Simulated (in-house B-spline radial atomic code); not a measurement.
**Ge⁴⁺: ionisation energy by several methods**

Wanted: one ionisation energy, Ge⁴⁺ to configuration [Ar] 3d9, up the ladder of functionals.

The numbers are computed with in-house B-spline radial atomic code version 1 (scalar-relativistic (X2C), several functionals, spin-polarised, exact exchange averaged over the configuration; spherical all-electron atom at the radial basis limit), except any that are marked as measured or tabulated.

**1. The system**

```
element       : germanium (Z = 32)
charge        : +4
electrons     : 28
configuration : [Ar] 3d10
nucleus       : Fermi, rms radius 4.074 fm
```

Outer shells as boxes (Hund's rule):

[Ar] 3d10
```
[Ar] core
3d [↑↓][↑↓][↑↓][↑↓][↑↓]
```

Where spins are not typed, each open shell is filled with up spins first.

**2. LC-ωPBE, a range-separated hybrid**

Input settings:

```ini
Z = 32
electrons = 28.0
configuration = [Ar] 3d10
hamiltonian = x2c
method = lc_wpbe
spin_polarised = True
nucleus = fermi
rms_radius = 4.0742
mass_number = 74
atomic_mass = 73.92117776
speed_of_light = 137.035999084
exact_exchange = averaged over the configuration
```

Command:

```
$ python run_scf.py task.json out
```

One command runs all members of the session, one after another, from task.json.

**3. TPSSh, a global hybrid**

Changes to the settings of step 2:

```diff
@@ -4,3 +4,3 @@
 hamiltonian = x2c
-method = lc_wpbe
+method = tpssh
 spin_polarised = True
```

**4. ωB97X, a range-separated hybrid**

Changes to the settings of step 3:

```diff
@@ -4,3 +4,3 @@
 hamiltonian = x2c
-method = tpssh
+method = wb97x
 spin_polarised = True
```

**5. CAM-B3LYP, a range-separated hybrid**

Changes to the settings of step 4:

```diff
@@ -4,3 +4,3 @@
 hamiltonian = x2c
-method = wb97x
+method = camb3lyp
 spin_polarised = True
```

**6. M06-2X, a global hybrid**

Changes to the settings of step 5:

```diff
@@ -4,3 +4,3 @@
 hamiltonian = x2c
-method = camb3lyp
+method = m062x
 spin_polarised = True
```

The tabulated ionisation energy is 90.5 ± 0.019 eV (measured; NIST Atomic Spectra Database). What does each method give, and which comes nearest?

As calculated:

| method | rung | total energy (hartree) | ΔSCF (eV) | −ε highest (eV) | ΔSCF less tabulated (eV) |
| --- | --- | --- | --- | --- | --- |
| TPSSh | global hybrid | -2094.9343 | 90.432 | 79.489 (3d up) | -0.068 |
| M06-2X | global hybrid | -2095.0783 | 89.931 | 86.228 (3d up) | -0.569 |
| LC-ωPBE | range-separated hybrid | -2094.7137 | 90.570 | 83.712 (3d up) | +0.070 |
| ωB97X | range-separated hybrid | -2095.0559 | 90.108 | 83.852 (3d up) | -0.392 |
| CAM-B3LYP | range-separated hybrid | -2095.0771 | 90.549 | 83.318 (3d up) | +0.049 |

Tables give 90.5 ± 0.019 eV (measured; NIST Atomic Spectra Database) for the ionisation energy. CAM-B3LYP misses by +0.049 eV, the least, and M06-2X by -0.569 eV (0.63 %), the most. Relativistic terms that these runs lack can be as large as the gaps between close methods, so the nearest may be so by luck. Spin-orbit coupling is left out. Open shells are averaged (over orientations, and over spins where the run is restricted), while tables refer to the lowest levels.

**Sources of the measured values.**

From NIST Atomic Spectra Database: ionisation energy of Ge⁴⁺ 90.5 ± 0.019 eV.

Run times: 5 timed runs behind this took 0.58 to 3.6 s of wall time each (median 1.2 s), on one thread (processor not recorded).
